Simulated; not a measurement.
# SnO2: a relaxation, part 2 of 2

The task: find the equilibrium cell of SnO2.

DFT LDA, scalar-relativistic, plane waves, PAW. Earlier steps stand in the parts before.

**4. The relaxation**

input.yaml

```yaml
crystal:
  lattice:
    - [0.0, 4.4404194366, 4.4404194366]
    - [4.4404194366, 0.0, 4.4404194366]
    - [4.4404194366, 4.4404194366, 0.0]
  atoms:
    - { symbol: Sn, position: [0.125, 0.125, 0.625] }
    - { symbol: Sn, position: [0.625, 0.125, 0.125] }
    - { symbol: Sn, position: [0.125, 0.625, 0.125] }
    - { symbol: Sn, position: [0.125, 0.125, 0.125] }
    - { symbol: O, position: [0.8911769389, 0.8911769389, 0.8911769389] }
    - { symbol: O, position: [0.8911769389, 0.3264691833, 0.8911769389] }
    - { symbol: O, position: [0.8911769389, 0.8911769389, 0.3264691833] }
    - { symbol: O, position: [0.3264691833, 0.8911769389, 0.8911769389] }
    - { symbol: O, position: [0.9235308167, 0.3588230611, 0.3588230611] }
    - { symbol: O, position: [0.3588230611, 0.3588230611, 0.9235308167] }
    - { symbol: O, position: [0.3588230611, 0.9235308167, 0.3588230611] }
    - { symbol: O, position: [0.3588230611, 0.3588230611, 0.3588230611] }
basis:
  ecutwfc: 420
kpoints:
  mp_grid: { grid: [6, 6, 6] }
hamiltonian:
  xc: lda
scf:
  occupations: { method: gaussian, width: 0.02 }
output:
  forces: true
  stress: true
  eigenvalues: true
relax:
  adjacent_minimum: "off"
  f_tol: 0.005
  max_steps: 80
  cell: { stress_tol: 0.05 }
```

Run with:

```bash
dft run input.yaml --threads 2 --pin off --max-ram 5120MiB --backend cpu --events-out ev --progress --plain --runs-dir out
```

The log of the run:

```text
Warning: RAYON_NUM_THREADS=2 ignored (pool sized by the plan → 2); use --threads N
Engine: dft, x86_64-unknown-linux-gnu
Pseudopotentials: kind: paw
Pseudopotential: Sn, paw, valence charge 14, recommended cutoff 420 eV (normal), Sn.paw
Pseudopotential: O, paw, valence charge 6, recommended cutoff 420 eV (normal), O.paw
Functional definition: SPW92
  exchange = slater_x
  correlation = pw_c
Crystal: 12 atoms, lattice volume = 175.106 Å³
Basis set: ecut = 420 eV, 3479 PW (Γ)
Bands: 64, of which v1, the nominal top of the filled ones, is band 52 counted from 1 (51 counted from 0)
Symmetry: 48 space group operations
Space group: Fd-3m (ITA 227), of the structure as read, at distance tolerance 5.6e-5 Å
k-points: 16 of 216
Non-local potential: Sn, projectors of the file, l = 0: 2, l = 1: 2, l = 2: 2, l = 3: 2
Non-local potential: O, projectors of the file, l = 0: 2, l = 1: 2, l = 2: 1
PAW form: soft (Blöchl's): semilocal exchange-correlation on the pseudo side does not see the compensation charge
PAW frozen core: Sn, regenerated for the run's functional, and the local potential with it (the file was generated under x = pbe(κ = 0.804, μ = 0.2195149727645171), c = pbe(β = 0.06672455060314922))
PAW frozen core: O, regenerated for the run's functional, and the local potential with it (the file was generated under x = pbe(κ = 0.804, μ = 0.2195149727645171), c = pbe(β = 0.06672455060314922))
PAW one-centre angular grid: Sn, 590 points (default); XC on 64 Gauss nodes
PAW one-centre angular grid: O, 110 points (default); XC on 64 Gauss nodes
Initial density: superposition of atomic densities (neutral atoms: chi_scale 0, normalization atom), corrected by the library's trained network
Initial wavefunctions: pseudopotential atomic-orbital guess
Functional: x = slater, c = lda
SCF iter   1: F=—  HF=-27957.712826 eV  |F-HF|=—  |Δ(HF+E_count)|=         —  Δρ=1.62e-2  dr2=3.90e-1  ethr=1.77e-3  ⟨swp⟩=6.2  Hψ=4135  notcnv=0  defer=15
preconditioner: auto → Resta (q_TF=auto, 2.501 Å⁻¹)  ε∞=3.3  [insulator: Δε(μ)=1.875 eV  Ē_g=18.786 eV  σ=0.020 eV  W_gap=1.00  n_scr=58 (ndim 8)  ℏωp=28.6 eV  f_vac=0.206  D(μ)=0.00/eV (n_scr^D=0)  ε∞_Penn≈3.3]
SCF iter   2: F=—  HF=-27957.606292 eV  |F-HF|=—  |Δ(HF+E_count)|=   1.07e-1  Δρ=4.66e-3  dr2=1.55e-2  ethr=3.75e-4  ⟨swp⟩=2.0  Hψ=1610  notcnv=0  defer=89
SCF iter   3: F=—  HF=-27957.601344 eV  |F-HF|=—  |Δ(HF+E_count)|=   4.95e-3  Δρ=1.90e-3  dr2=3.92e-3  ethr=1.49e-5  ⟨swp⟩=2.0  Hψ=1861  notcnv=0  defer=89
SCF iter   4: F=—  HF=-27957.600103 eV  |F-HF|=—  |Δ(HF+E_count)|=   1.24e-3  Δρ=3.67e-4  dr2=2.77e-4  ethr=3.77e-6  ⟨swp⟩=2.1  Hψ=1718  notcnv=0  defer=89
SCF iter   5: F=—  HF=-27957.600095 eV  |F-HF|=—  |Δ(HF+E_count)|=   8.23e-6  Δρ=8.96e-5  dr2=2.09e-5  ethr=2.67e-7  ⟨swp⟩=2.0  Hψ=1261  notcnv=0  defer=89
SCF iter   6: F=—  HF=-27957.600197 eV  |F-HF|=—  |Δ(HF+E_count)|=   1.02e-4  Δρ=1.63e-5  dr2=4.67e-7  ethr=2.01e-8  ⟨swp⟩=2.0  Hψ=1304  notcnv=0  defer=89
SCF iter   7: F=-27957.600197 eV  HF=-27957.600197 eV  |F-HF|=1.46e-8  |Δ(HF+E_count)|=   2.55e-7  Δρ=3.45e-6  dr2=2.22e-8  ethr=9.62e-11  ⟨swp⟩=14.0  Hψ=5239  notcnv=0
SCF 1 converged in 7 iterations: F = -27957.600197 eV  dr2 = 2.22e-8
relax step   1: F+E_penalty+E_count = -27957.60019732 eV  Δ(F+E_penalty+E_count) = +0.000e0 eV  max|allowed force component| = 2.955e-2 eV/Å  Δτ_max = 0.0000 Å  P = -0.356 GPa  Ω = 175.106 Å³  (7 SCF iters, dr2 threshold 1.00e-7 eV, accepted)
Crystal: 12 atoms, lattice volume = 172.688 Å³
Basis set: ecut = 420 eV, 3383 PW (Γ)
Initial density: handed on by an earlier stage of this run
Initial wavefunctions: those handed on with the density
iter 1 solved again at ethr=4.17e-6 eV; its pass at ethr=3.10e-3 eV (dr2=4.34e-3 eV) is discarded
SCF iter   1: F=—  HF=-27957.613457 eV  |F-HF|=—  |Δ(HF+E_count)|=         —  Δρ=2.52e-3  dr2=3.82e-3  ethr=4.17e-6  ⟨swp⟩=4.7  Hψ=4770  notcnv=0  defer=1
preconditioner: auto → Resta (q_TF=auto, 2.507 Å⁻¹)  ε∞=3.3  [insulator: Δε(μ)=2.089 eV  Ē_g=18.901 eV  σ=0.020 eV  W_gap=1.00  n_scr=58 (ndim 8)  ℏωp=28.8 eV  f_vac=0.189  D(μ)=0.00/eV (n_scr^D=0)  ε∞_Penn≈3.3]
SCF iter   2: F=—  HF=-27957.612531 eV  |F-HF|=—  |Δ(HF+E_count)|=   9.26e-4  Δρ=1.11e-3  dr2=7.34e-4  ethr=3.67e-6  ⟨swp⟩=2.5  Hψ=1607  notcnv=0
SCF iter   3: F=—  HF=-27957.612409 eV  |F-HF|=—  |Δ(HF+E_count)|=   1.22e-4  Δρ=4.31e-4  dr2=1.43e-4  ethr=7.06e-7  ⟨swp⟩=2.2  Hψ=1539  notcnv=0
SCF iter   4: F=—  HF=-27957.612473 eV  |F-HF|=—  |Δ(HF+E_count)|=   6.39e-5  Δρ=5.68e-5  dr2=9.23e-6  ethr=1.37e-7  ⟨swp⟩=2.6  Hψ=1763  notcnv=0
SCF iter   5: F=—  HF=-27957.612473 eV  |F-HF|=—  |Δ(HF+E_count)|=   2.15e-7  Δρ=1.74e-5  dr2=6.37e-7  ethr=8.88e-9  ⟨swp⟩=2.1  Hψ=1414  notcnv=0
SCF iter   6: F=-27957.612473 eV  HF=-27957.612473 eV  |F-HF|=1.63e-8  |Δ(HF+E_count)|=   2.74e-7  Δρ=3.93e-6  dr2=3.15e-8  ethr=3.05e-10  ⟨swp⟩=11.2  Hψ=5073  notcnv=0
SCF 2 converged in 6 iterations: F = -27957.612473 eV  dr2 = 3.15e-8
relax step   2: F+E_penalty+E_count = -27957.61247327 eV  Δ(F+E_penalty+E_count) = -1.228e-2 eV  max|allowed force component| = 4.814e-2 eV/Å  Δτ_max = 0.0173 Å  P = +0.368 GPa  Ω = 172.688 Å³  energy of the carried Pulay correction = +1.458e-2 eV  (6 SCF iters, dr2 threshold 3.17e-7 eV, rejected (line search))
Crystal: 12 atoms, lattice volume = 174.060 Å³
iter 1 solved again at ethr=1.40e-6 eV; its pass at ethr=3.10e-3 eV (dr2=1.46e-3 eV) is discarded
SCF iter   1: F=—  HF=-27957.609404 eV  |F-HF|=—  |Δ(HF+E_count)|=         —  Δρ=1.46e-3  dr2=1.31e-3  ethr=1.40e-6  ⟨swp⟩=3.9  Hψ=4368  notcnv=0
preconditioner: auto → Resta (q_TF=auto, 2.504 Å⁻¹)  ε∞=3.3  [insulator: Δε(μ)=2.072 eV  Ē_g=18.859 eV  σ=0.020 eV  W_gap=1.00  n_scr=58 (ndim 8)  ℏωp=28.7 eV  f_vac=0.195  D(μ)=0.00/eV (n_scr^D=0)  ε∞_Penn≈3.3]
SCF iter   2: F=—  HF=-27957.609072 eV  |F-HF|=—  |Δ(HF+E_count)|=   3.32e-4  Δρ=6.44e-4  dr2=2.50e-4  ethr=1.26e-6  ⟨swp⟩=2.1  Hψ=1417  notcnv=0
SCF iter   3: F=—  HF=-27957.609033 eV  |F-HF|=—  |Δ(HF+E_count)|=   3.95e-5  Δρ=2.43e-4  dr2=4.46e-5  ethr=2.40e-7  ⟨swp⟩=2.7  Hψ=1986  notcnv=0
SCF iter   4: F=—  HF=-27957.609023 eV  |F-HF|=—  |Δ(HF+E_count)|=   9.82e-6  Δρ=3.23e-5  dr2=3.26e-6  ethr=4.29e-8  ⟨swp⟩=2.4  Hψ=1571  notcnv=0
SCF iter   5: F=—  HF=-27957.609124 eV  |F-HF|=—  |Δ(HF+E_count)|=   1.00e-4  Δρ=1.08e-5  dr2=3.02e-7  ethr=3.13e-9  ⟨swp⟩=2.0  Hψ=1427  notcnv=0
SCF iter   6: F=—  HF=-27957.609124 eV  |F-HF|=—  |Δ(HF+E_count)|=   1.10e-7  Δρ=2.61e-6  dr2=1.67e-8  ethr=2.91e-10  ⟨swp⟩=2.2  Hψ=1438  notcnv=0
SCF iter   7: F=—  HF=-27957.609124 eV  |F-HF|=—  |Δ(HF+E_count)|=   1.34e-8  Δρ=4.97e-7  dr2=4.69e-10  ethr=1.60e-11  ⟨swp⟩=2.0  Hψ=1429  notcnv=0
SCF iter   8: F=-27957.609124 eV  HF=-27957.609124 eV  |F-HF|=1.09e-11  |Δ(HF+E_count)|=  5.57e-10  Δρ=6.48e-8  dr2=9.42e-12  ethr=1.00e-12  ⟨swp⟩=8.8  Hψ=4747  notcnv=0
SCF 3 converged in 8 iterations: F = -27957.609124 eV  dr2 = 9.42e-12
relax step   3: F+E_penalty+E_count = -27957.60912363 eV  Δ(F+E_penalty+E_count) = -8.926e-3 eV  max|allowed force component| = 1.953e-3 eV/Å  Δτ_max = 0.0073 Å  P = -0.028 GPa  Ω = 174.060 Å³  energy of the carried Pulay correction = +6.285e-3 eV  (8 SCF iters, accepted)
[... 9 lines left out ...]
relax step   4: F+E_penalty+E_count = -27957.60382332 eV  Δ(F+E_penalty+E_count) = +5.300e-3 eV  max|allowed force component| = 2.101e-3 eV/Å  Δτ_max = 0.0000 Å  P = -0.077 GPa  Ω = 174.060 Å³  stress off target by 7.65e-2 GPa  SCF on the basis re-selected at this cell (its energy is not comparable with the rows above)  (5 SCF iters)
[... 10 lines left out ...]
relax step   5: F+E_penalty+E_count = -27957.60476997 eV  Δ(F+E_penalty+E_count) = -9.466e-4 eV  max|allowed force component| = 4.781e-3 eV/Å  Δτ_max = 0.0000 Å  P = +0.074 GPa  Ω = 173.901 Å³  energy of the carried Pulay correction = +9.460e-4 eV  (5 SCF iters, dr2 threshold 1.46e-8 eV, accepted)
[... 9 lines left out ...]
relax step   6: F+E_penalty+E_count = -27957.60445454 eV  Δ(F+E_penalty+E_count) = +3.154e-4 eV  max|allowed force component| = 6.096e-5 eV/Å  Δτ_max = 0.0002 Å  P = -0.000 GPa  Ω = 173.958 Å³  energy of the carried Pulay correction = +6.096e-4 eV  (5 SCF iters, dr2 threshold 1.35e-8 eV, accepted)
iter 1 solved again at ethr=1.44e-7 eV; its pass at ethr=3.10e-3 eV (dr2=1.50e-4 eV) is discarded
SCF iter   1: F=—  HF=-27957.603820 eV  |F-HF|=—  |Δ(HF+E_count)|=         —  Δρ=6.32e-6  dr2=1.80e-8  ethr=1.44e-7  ⟨swp⟩=5.2  Hψ=7622  notcnv=0
eigensolver tolerance schedule: the retry pair's looser diagonalisation over-reported the residual by 8330.19 of it (diagonalisation noise at 0.63 of the residual, at the tolerance the schedule requests for it); recorded, not acted on — ethr = c·dr2/N_el stays at c = 1.0e-1
preconditioner: auto → Resta (q_TF=auto, 2.504 Å⁻¹)  ε∞=3.3  [insulator: Δε(μ)=2.064 eV  Ē_g=18.869 eV  σ=0.020 eV  W_gap=1.00  n_scr=58 (ndim 8)  ℏωp=28.7 eV  f_vac=0.194  D(μ)=0.00/eV (n_scr^D=0)  ε∞_Penn≈3.3]
SCF iter   2: F=—  HF=-27957.603916 eV  |F-HF|=—  |Δ(HF+E_count)|=   9.57e-5  Δρ=3.25e-6  dr2=7.51e-9  ethr=1.73e-11  ⟨swp⟩=4.0  Hψ=2939  notcnv=0
SCF iter   3: F=—  HF=-27957.603916 eV  |F-HF|=—  |Δ(HF+E_count)|=  7.20e-10  Δρ=1.72e-6  dr2=1.08e-9  ethr=7.22e-12  ⟨swp⟩=2.0  Hψ=1300  notcnv=0
SCF iter   4: F=—  HF=-27957.603916 eV  |F-HF|=—  |Δ(HF+E_count)|=  3.24e-10  Δρ=3.05e-7  dr2=1.41e-10  ethr=1.04e-12  ⟨swp⟩=2.3  Hψ=1480  notcnv=0
SCF iter   5: F=-27957.603916 eV  HF=-27957.603916 eV  |F-HF|=0.00e0  |Δ(HF+E_count)|=  1.82e-11  Δρ=5.06e-8  dr2=5.90e-12  ethr=1.00e-12  ⟨swp⟩=7.2  Hψ=3822  notcnv=0
SCF 7 converged in 5 iterations: F = -27957.603916 eV  dr2 = 5.90e-12
relax step   7: F+E_penalty+E_count = -27957.60391601 eV  Δ(F+E_penalty+E_count) = +5.385e-4 eV  max|allowed force component| = 5.737e-5 eV/Å  Δτ_max = 0.0000 Å  P = -0.002 GPa  Ω = 173.958 Å³  stress off target by 2.47e-3 GPa  SCF on the basis re-selected at this cell (its energy is not comparable with the rows above)  (5 SCF iters)
basis re-selected at this cell: Δ(F+E_penalty+E_count) = +5.385e-4 eV, ΔP = -0.002 GPa vs the last step (what re-selecting the basis moved, of the pressure what is left beyond the Pulay correction that the steps carried, after the strain that the cell walked since its last selection, with what the two solves' SCF thresholds leave and, on support functions, any second-order correction that the steps lacked; it is no measure of the basis error at this ecutwfc). This SCF's stress stands 2.47e-3 GPa from its target on what of the cell is left free (relax.cell.stress_tol is 5.00e-2 GPa) and its largest allowed force component is 5.74e-5 eV/Å (relax.f_tol is 5.00e-3 eV/Å): within both
SCF converged after 5 iterations
Free energy (F): -27957.603916 eV
Harris-Foulkes:  -27957.603916 eV  (|F-HF|=0.00e0)
Internal energy: -27957.603916 eV  (E = F + TS)
E sigma→0 (E₀):  -27957.603916 eV
Fermi energy:    6.563613 eV
--- Per-component energies (eV) ---
  E_band       = -587.547632
  E_kinetic    = 2156.323800
  E_local      = -8837.550200  (includes V_loc(G=0)·N_el)
  E_nonlocal   = 299.280948
  E_hartree    = 4350.932466
  E_xc         = -2085.046340
  E_vxc        = -1129.627563  (∫ρ·V_xc dr)
  E_paw        = -17197.023843  (= ΣΔE_a)
  E_vpaw       = -1777.859327  (= ΣTr[D̂ρ^β])
  E_aug_tail   = 0.019615  (compensation charges beyond the density's cutoff)
  E_ewald      = -6647.015327
  E_core_change = 2.474965  (= ΣΔE_core)
  E_smearing   = -0.000000  (= −TS)
  E_closure    = -0.000000  (closes the sum)
  Σ components = -27957.603916   (vs F -27957.603916, Δ=0.00e0)
--- Forces (eV/Å), atoms counted from 1 ---
  atom   1  Sn    -0.00000000    -0.00000000     0.00000000
  atom   2  Sn     0.00000000     0.00000000    -0.00000000
  atom   3  Sn     0.00000000     0.00000000     0.00000000
  atom   4  Sn    -0.00000000     0.00000000     0.00000000
  atom   5  O     -0.00005737    -0.00005737    -0.00005737
  atom   6  O      0.00005737    -0.00005737     0.00005737
  atom   7  O      0.00005737     0.00005737    -0.00005737
  atom   8  O     -0.00005737     0.00005737     0.00005737
  atom   9  O      0.00005737    -0.00005737    -0.00005737
  atom  10  O     -0.00005737    -0.00005737     0.00005737
  atom  11  O     -0.00005737     0.00005737    -0.00005737
  atom  12  O      0.00005737     0.00005737     0.00005737
  max |Σ_I F_I| component: 1.33e-17 eV/Å
--- Stress (GPa, compression-positive) ---
       -0.002467      -0.000000      -0.000000
       -0.000000      -0.002467       0.000000
       -0.000000      -0.000000      -0.002467
  P = ⅓ Tr σ = -0.0025 GPa (-0.025 kbar)
--- Band table (eV; the first three rows and the last of 16) ---
  k-point 0: bands = ["-15.0855", "-15.0855", "-15.0855", "-14.5268", "-14.2092", "-14.2092", "-14.0184", "-14.0184", "-14.0184", "-14.0081", "-14.0081", "-14.0081", "-13.9380", "-13.9380", "-13.8120", "-13.8120", "-13.8120", "-13.7624", "-13.7624", "-13.7624", "-12.4886", "-11.5291", "-10.8450", "-10.8450", "-10.8450", "-9.0797", "-9.0797", "-9.0797", "-1.0297", "-1.0297", "-1.0297", "0.5085", "0.5085", "1.2975", "1.5362", "2.9064", "2.9064", "2.9064", "3.1717", "3.1717", "3.1717", "4.7146", "4.7146", "5.0526", "5.0526", "5.0526", "5.0965", "5.0965", "5.0965", "5.5314", "5.5314", "5.5314", "7.5956", "11.1378", "11.1378", "11.1378", "11.5558", "11.5558", "11.5558", "14.6593", "16.2143", "16.2143", "16.4067", "16.9009"]
  k-point 1: bands = ["-15.0795", "-15.0362", "-15.0362", "-14.4924", "-14.2242", "-14.2242", "-14.0546", "-14.0546", "-14.0184", "-14.0108", "-14.0108", "-14.0082", "-13.9474", "-13.9474", "-13.8477", "-13.8160", "-13.8160", "-13.7900", "-13.7900", "-13.7624", "-12.4505", "-11.5871", "-10.8846", "-10.7094", "-10.7094", "-9.1877", "-9.1877", "-9.0408", "-0.9983", "-0.9983", "-0.8714", "0.6498", "0.6498", "1.2937", "1.5935", "2.6777", "2.8797", "2.8797", "3.1141", "3.1141", "3.2094", "4.5489", "4.5489", "4.8654", "4.9796", "4.9796", "5.0001", "5.1231", "5.1231", "5.4608", "5.4932", "5.4932", "8.0252", "11.1917", "11.2398", "11.2398", "11.5677", "11.8916", "11.8916", "14.7112", "16.0289", "16.0289", "16.2548", "16.5930"]
  k-point 2: bands = ["-15.0683", "-14.9014", "-14.9014", "-14.4049", "-14.3494", "-14.3494", "-14.1092", "-14.1092", "-14.0188", "-14.0085", "-13.9855", "-13.9855", "-13.9514", "-13.9514", "-13.9365", "-13.8594", "-13.8594", "-13.8069", "-13.8069", "-13.7624", "-12.3496", "-11.7383", "-10.9455", "-10.3712", "-10.3712", "-9.4773", "-9.4773", "-8.9712", "-0.9321", "-0.9321", "-0.4722", "0.9754", "0.9754", "1.2047", "1.7319", "2.2141", "2.8001", "2.8001", "3.0132", "3.0132", "3.2905", "4.1049", "4.1049", "4.5257", "4.8873", "4.9498", "4.9498", "5.1783", "5.1783", "5.3018", "5.3962", "5.3962", "8.8546", "11.1304", "11.4436", "11.4436", "11.6644", "12.7000", "12.7000", "14.8544", "15.3640", "15.3640", "15.7926", "16.1483"]
  k-point 15: bands = ["-14.8470", "-14.8470", "-14.6568", "-14.6568", "-14.3855", "-14.3855", "-14.1636", "-14.1636", "-14.0407", "-14.0407", "-14.0093", "-14.0093", "-13.9524", "-13.9524", "-13.9205", "-13.9205", "-13.8655", "-13.8655", "-13.8164", "-13.8164", "-12.0525", "-12.0525", "-10.5269", "-10.5269", "-9.8892", "-9.8892", "-9.3467", "-9.3467", "-0.8079", "-0.8079", "0.4060", "0.4060", "1.7723", "1.7723", "1.9849", "1.9849", "2.2079", "2.2079", "2.6926", "2.6926", "3.7774", "3.7774", "4.1749", "4.1749", "4.6569", "4.6569", "4.8145", "4.8145", "5.0967", "5.0967", "5.4132", "5.4132", "10.3612", "10.3612", "11.6907", "11.6907", "12.9553", "12.9553", "14.0411", "14.0411", "15.0395", "15.0395", "15.9053", "15.9053"]
--- Relaxed structure (5 steps of the walk, 4 accepted, 2 SCFs on fresh bases) ---
  F+E_penalty+E_count = -27957.60391601 eV   max|allowed force component| = 5.737e-5 eV/Å   (the final SCF, on the basis selected at the relaxed cell)
  cell:  # Å, volume = 173.9577 Å³
    - [1.0333718646843722e-35, 4.430688122115292, 4.430688122115292]
    - [4.430688122115292, -8.596814726013762e-35, 4.430688122115292]
    - [4.430688122115292, 4.430688122115292, -8.359594741469325e-35]
  atoms:
    - { symbol: Sn, position: [0.12499999999999999, 0.12499999999999999, 0.6249999999999999] }
    - { symbol: Sn, position: [0.6249999999999999, 0.125, 0.125] }
    - { symbol: Sn, position: [0.125, 0.6249999999999999, 0.125] }
    - { symbol: Sn, position: [0.12499999999999999, 0.12499999999999999, 0.12499999999999999] }
    - { symbol: O, position: [0.8906925784088152, 0.8906925784088152, 0.8906925784088152] }
    - { symbol: O, position: [0.8906925784088152, 0.32792226477355413, 0.8906925784088153] }
    - { symbol: O, position: [0.8906925784088152, 0.8906925784088152, 0.32792226477355413] }
    - { symbol: O, position: [0.32792226477355413, 0.8906925784088152, 0.8906925784088153] }
    - { symbol: O, position: [0.9220777352264455, 0.35930742159118484, 0.3593074215911848] }
    - { symbol: O, position: [0.35930742159118484, 0.35930742159118484, 0.9220777352264455] }
    - { symbol: O, position: [0.35930742159118484, 0.9220777352264455, 0.3593074215911848] }
    - { symbol: O, position: [0.35930742159118484, 0.35930742159118484, 0.35930742159118484] }
```

Wall time 33 s (2 threads of Intel Xeon Platinum 8488C (Sapphire Rapids), shared host); peak memory 0.6 GiB.

Relaxation path:

```
step  energy from step 1 (eV/cell)  largest force component (eV/Å)  pressure (GPa)  volume (Å³)
   1                        0.0000                          0.0296           -0.36       175.11
   2                       -0.0123                          0.0481            0.37       172.69
   3                       -0.0089                          0.0020           -0.03       174.06
   4                       -0.0036                          0.0021           -0.08       174.06
   5                       -0.0046                          0.0048            0.07       173.90
   6                       -0.0043                          0.0001            0.00       173.96
   7                       -0.0037                          0.0001            0.00       173.96
```

Step 1 is the start. Steps 4, 7 each repeat the geometry before them on a plane-wave basis chosen anew, so the energy can jump there without any move. Step 2 was tried and not accepted. The walk judges its steps with a correction for the finite basis (Pulay term) that this column leaves out, so accepted steps can climb here and lower ones be refused.

|  | before | after | change |
| --- | --- | --- | --- |
| a (Å) | 6.280 | 6.266 | -0.2 % |
| b (Å) | 6.280 | 6.266 | -0.2 % |
| c (Å) | 6.280 | 6.266 | -0.2 % |
| volume (Å³/atom) | 14.59 | 14.50 | -0.7 % |
| shortest distance (Å) | 2.086 | 2.086 | 0.0 % |
| space group (0.01 Å) | Fd-3m | Fd-3m | same |

Forces and stress were held to the start's 48 operations: a distortion of lower symmetry was not tested.

**5. What came out**

This closing draws on all 2 parts. Changes of volume or cell count from the first structure of part 1.

| quantity | value |
| --- | --- |
| relaxed cell (conventional) | a = 8.861 Å, b = 8.861 Å, c = 8.861 Å, α = 90.00°, β = 90.00°, γ = 90.00° |
| space group (0.01 Å) | Fd-3m (No. 227) |
| volume | 14.50 Å³/atom |
| formation energy (elements from runs with the same settings, not shown) | -1.72 eV/atom |
| gap on the mesh | 2.06 eV |

The relaxed volume is 6.0 % smaller than at the start.

These are semilocal Kohn-Sham gaps, which aren't the measured quantity. Such gaps usually fall short of the measured ones. Spin-orbit coupling is left out, though the cell holds Sn; it can move the gap.
